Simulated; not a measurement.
**Ionising plutonium step by step, Pu⁴⁸⁺ to Pu⁷¹⁺**

How much does each further electron of plutonium cost? Each ion is computed in its NIST ground configuration. Each value is a difference of total energies (Δ-SCF).

The numbers are computed with a radial shooting solver on a logarithmic mesh, Libxc functionals (Dirac Kohn-Sham, BLYP, spin-unpolarised, spherical densities, finite nucleus; open shells fill j = l - 1/2 first), except any that are marked as measured or tabulated.

## Step 1: The system

| Quantity | Value |
| --- | --- |
| element | plutonium (Z = 94) |
| charges | 48 to 71 |
| first configuration | [Kr] 4d10 |
| last configuration | [Ar] 3d5 |

## Step 2: Pu⁴⁸⁺, [Kr] 4d10

Settings of this run:

```text
Z 94
configuration [Kr] 4d10
relativity Dirac
functional b88,lyp
spin unpolarised
j_filling energy
nucleus finite rms 5.8948 fm
c 137.035999084
```

## Step 3: Pu⁴⁹⁺, [Kr] 4d9

Input: that of step 2 with these lines changed.

```diff
@@ -1,3 +1,3 @@
 Z 94
-configuration [Kr] 4d10
+configuration [Kr] 4d9 5s0 5p0
 relativity Dirac
```

## Step 4: Pu⁵⁰⁺, [Kr] 4d8

Input: that of step 3 with these lines changed.

```diff
@@ -1,3 +1,3 @@
 Z 94
-configuration [Kr] 4d9 5s0 5p0
+configuration [Kr] 4d8
 relativity Dirac
```

## Step 5: Pu⁵¹⁺, [Kr] 4d7

Input: that of step 4 with these lines changed.

```diff
@@ -1,3 +1,3 @@
 Z 94
-configuration [Kr] 4d8
+configuration [Kr] 4d7 5s0 5p0
 relativity Dirac
```

## Step 6: Pu⁵²⁺, [Kr] 4d6

Input: that of step 5 with these lines changed.

```diff
@@ -1,3 +1,3 @@
 Z 94
-configuration [Kr] 4d7 5s0 5p0
+configuration [Kr] 4d6
 relativity Dirac
```

## Step 7: Pu⁵³⁺, [Kr] 4d5

Input: that of step 6 with these lines changed.

```diff
@@ -1,3 +1,3 @@
 Z 94
-configuration [Kr] 4d6
+configuration [Kr] 4d5 5s0 5p0
 relativity Dirac
```

## Step 8: Pu⁵⁴⁺, [Kr] 4d4

Input: that of step 7 with these lines changed.

```diff
@@ -1,3 +1,3 @@
 Z 94
-configuration [Kr] 4d5 5s0 5p0
+configuration [Kr] 4d4
 relativity Dirac
```

## Step 9: Pu⁵⁵⁺, [Kr] 4d3

Input: that of step 8 with these lines changed.

```diff
@@ -1,3 +1,3 @@
 Z 94
-configuration [Kr] 4d4
+configuration [Kr] 4d3
 relativity Dirac
```

## Step 10: Pu⁵⁶⁺, [Kr] 4d2

Input: that of step 9 with these lines changed.

```diff
@@ -1,3 +1,3 @@
 Z 94
-configuration [Kr] 4d3
+configuration [Kr] 4d2
 relativity Dirac
```

## Step 11: Pu⁵⁷⁺, [Kr] 4d1

Input: that of step 10 with these lines changed.

```diff
@@ -1,3 +1,3 @@
 Z 94
-configuration [Kr] 4d2
+configuration [Kr] 4d1
 relativity Dirac
```

## Step 12: Pu⁵⁸⁺, [Kr]

Input: that of step 11 with these lines changed.

```diff
@@ -1,3 +1,3 @@
 Z 94
-configuration [Kr] 4d1
+configuration [Kr]
 relativity Dirac
```

## Step 13: Pu⁵⁹⁺, [Ar] 3d10 4s2 4p5

Input: that of step 12 with these lines changed.

```diff
@@ -1,3 +1,3 @@
 Z 94
-configuration [Kr]
+configuration [Ar] 3d10 4s2 4p5
 relativity Dirac
```

## Step 14: Pu⁶⁰⁺, [Ar] 3d10 4s2 4p4

Input: that of step 13 with these lines changed.

```diff
@@ -1,3 +1,3 @@
 Z 94
-configuration [Ar] 3d10 4s2 4p5
+configuration [Ar] 3d10 4s2 4p4 5s0 4d0
 relativity Dirac
```

## Step 15: Pu⁶¹⁺, [Ar] 3d10 4s2 4p3

Input: that of step 14 with these lines changed.

```diff
@@ -1,3 +1,3 @@
 Z 94
-configuration [Ar] 3d10 4s2 4p4 5s0 4d0
+configuration [Ar] 3d10 4s2 4p3
 relativity Dirac
```

## Step 16: Pu⁶²⁺, [Ar] 3d10 4s2 4p2

Input: that of step 15 with these lines changed.

```diff
@@ -1,3 +1,3 @@
 Z 94
-configuration [Ar] 3d10 4s2 4p3
+configuration [Ar] 3d10 4s2 4p2 5s0 4d0
 relativity Dirac
```

## Step 17: Pu⁶³⁺, [Ar] 3d10 4s2 4p1

Input: that of step 16 with these lines changed.

```diff
@@ -1,3 +1,3 @@
 Z 94
-configuration [Ar] 3d10 4s2 4p2 5s0 4d0
+configuration [Ar] 3d10 4s2 4p1
 relativity Dirac
```

## Step 18: Pu⁶⁴⁺, [Ar] 3d10 4s2

Input: that of step 17 with these lines changed.

```diff
@@ -1,3 +1,3 @@
 Z 94
-configuration [Ar] 3d10 4s2 4p1
+configuration [Ar] 3d10 4s2
 relativity Dirac
```

## Step 19: Pu⁶⁵⁺, [Ar] 3d10 4s1

Input: that of step 18 with these lines changed.

```diff
@@ -1,3 +1,3 @@
 Z 94
-configuration [Ar] 3d10 4s2
+configuration [Ar] 3d10 4s1
 relativity Dirac
```

## Step 20: Pu⁶⁶⁺, [Ar] 3d10

Input: that of step 19 with these lines changed.

```diff
@@ -1,3 +1,3 @@
 Z 94
-configuration [Ar] 3d10 4s1
+configuration [Ar] 3d10
 relativity Dirac
```

## Step 21: Pu⁶⁷⁺, [Ar] 3d9

Input: that of step 20 with these lines changed.

```diff
@@ -1,3 +1,3 @@
 Z 94
-configuration [Ar] 3d10
+configuration [Ar] 3d9 4s0 4p0
 relativity Dirac
```

## Step 22: Pu⁶⁸⁺, [Ar] 3d8

Input: that of step 21 with these lines changed.

```diff
@@ -1,3 +1,3 @@
 Z 94
-configuration [Ar] 3d9 4s0 4p0
+configuration [Ar] 3d8 4s0 4p0
 relativity Dirac
```

## Step 23: Pu⁶⁹⁺, [Ar] 3d7

Input: that of step 22 with these lines changed.

```diff
@@ -1,3 +1,3 @@
 Z 94
-configuration [Ar] 3d8 4s0 4p0
+configuration [Ar] 3d7
 relativity Dirac
```

## Step 24: Pu⁷⁰⁺, [Ar] 3d6

Input: that of step 23 with these lines changed.

```diff
@@ -1,3 +1,3 @@
 Z 94
-configuration [Ar] 3d7
+configuration [Ar] 3d6
 relativity Dirac
```

## Step 25: Pu⁷¹⁺, [Ar] 3d5

Input: that of step 24 with these lines changed.

```diff
@@ -1,3 +1,3 @@
 Z 94
-configuration [Ar] 3d6
+configuration [Ar] 3d5
 relativity Dirac
```

Q: Predict the outcome of this session. Wanted: for each run, species; configuration; Δ-SCF; −ε(HOMO); NIST; error.

The runs gave:

```tsv
species	configuration	Δ-SCF (eV)	−ε(HOMO) (eV)	NIST (eV)	error (%)
Pu⁴⁸⁺	[Kr] 4d10	2775.4	2738.8	2774 (theory)	+0.1
Pu⁴⁹⁺	[Kr] 4d9	2849.2	2812.2	2844 (theory)	+0.2
Pu⁵⁰⁺	[Kr] 4d8	2923.5	2886.2	2918 (theory)	+0.2
Pu⁵¹⁺	[Kr] 4d7	2998.3	2960.8	2997 (theory)	+0.0
Pu⁵²⁺	[Kr] 4d6	3073.7	3035.9	3072 (theory)	+0.1
Pu⁵³⁺	[Kr] 4d5	3149.7	3111.6	3146 (theory)	+0.1
Pu⁵⁴⁺	[Kr] 4d4	3294.5	3255.3	3290 (theory)	+0.1
Pu⁵⁵⁺	[Kr] 4d3	3373.4	3333.8	3366 (theory)	+0.2
Pu⁵⁶⁺	[Kr] 4d2	3452.8	3413.0	3449 (theory)	+0.1
Pu⁵⁷⁺	[Kr] 4d1	3532.7	3492.6	3527 (theory)	+0.2
Pu⁵⁸⁺	[Kr]	3843.2	3804.9	3836 (theory)	+0.2
Pu⁵⁹⁺	[Ar] 3d10 4s2 4p5	3920.0	3881.6	3911 (theory)	+0.2
Pu⁶⁰⁺	[Ar] 3d10 4s2 4p4	3997.0	3958.5	3993 (theory)	+0.1
Pu⁶¹⁺	[Ar] 3d10 4s2 4p3	4074.1	4035.5	4068 (theory)	+0.1
Pu⁶²⁺	[Ar] 3d10 4s2 4p2	4515.2	4472.9	4496 (theory)	+0.4
Pu⁶³⁺	[Ar] 3d10 4s2 4p1	4599.9	4557.6	4585 (theory)	+0.3
Pu⁶⁴⁺	[Ar] 3d10 4s2	4831.5	4790.4	4807 (theory)	+0.5
Pu⁶⁵⁺	[Ar] 3d10 4s1	4913.7	4872.5	4890 (theory)	+0.5
Pu⁶⁶⁺	[Ar] 3d10	7828.6	7741.2	7830 (theory)	-0.0
Pu⁶⁷⁺	[Ar] 3d9	8004.4	7916.3	7990 (theory)	+0.2
Pu⁶⁸⁺	[Ar] 3d8	8181.6	8092.8	8170 (theory)	+0.1
Pu⁶⁹⁺	[Ar] 3d7	8360.3	8270.7	8360 (theory)	+0.0
Pu⁷⁰⁺	[Ar] 3d6	8540.3	8450.1	8540 (theory)	+0.0
```

What this shows: Reference values: NIST Atomic Spectra Database (exp. measured, semi-emp. semi-empirical, theory a theoretical value adopted there). The steepest step, after dividing by the final charge, comes at Pu⁶⁶⁺ in [Ar] 3d10, where the value goes from 4913.7 to 7828.6 eV. There the highest level belongs to another shell. Minus the highest eigenvalue gives 99 to 99 % of the Δ-SCF value along the ladder. Spin polarisation and multiplet splitting are left out, so open shells lie too high by an amount that depends on their filling.

Time and hardware: 24 timed runs behind this took 0.07 to 0.11 s of wall time each (median 0.09 s), on one thread (processor not recorded).
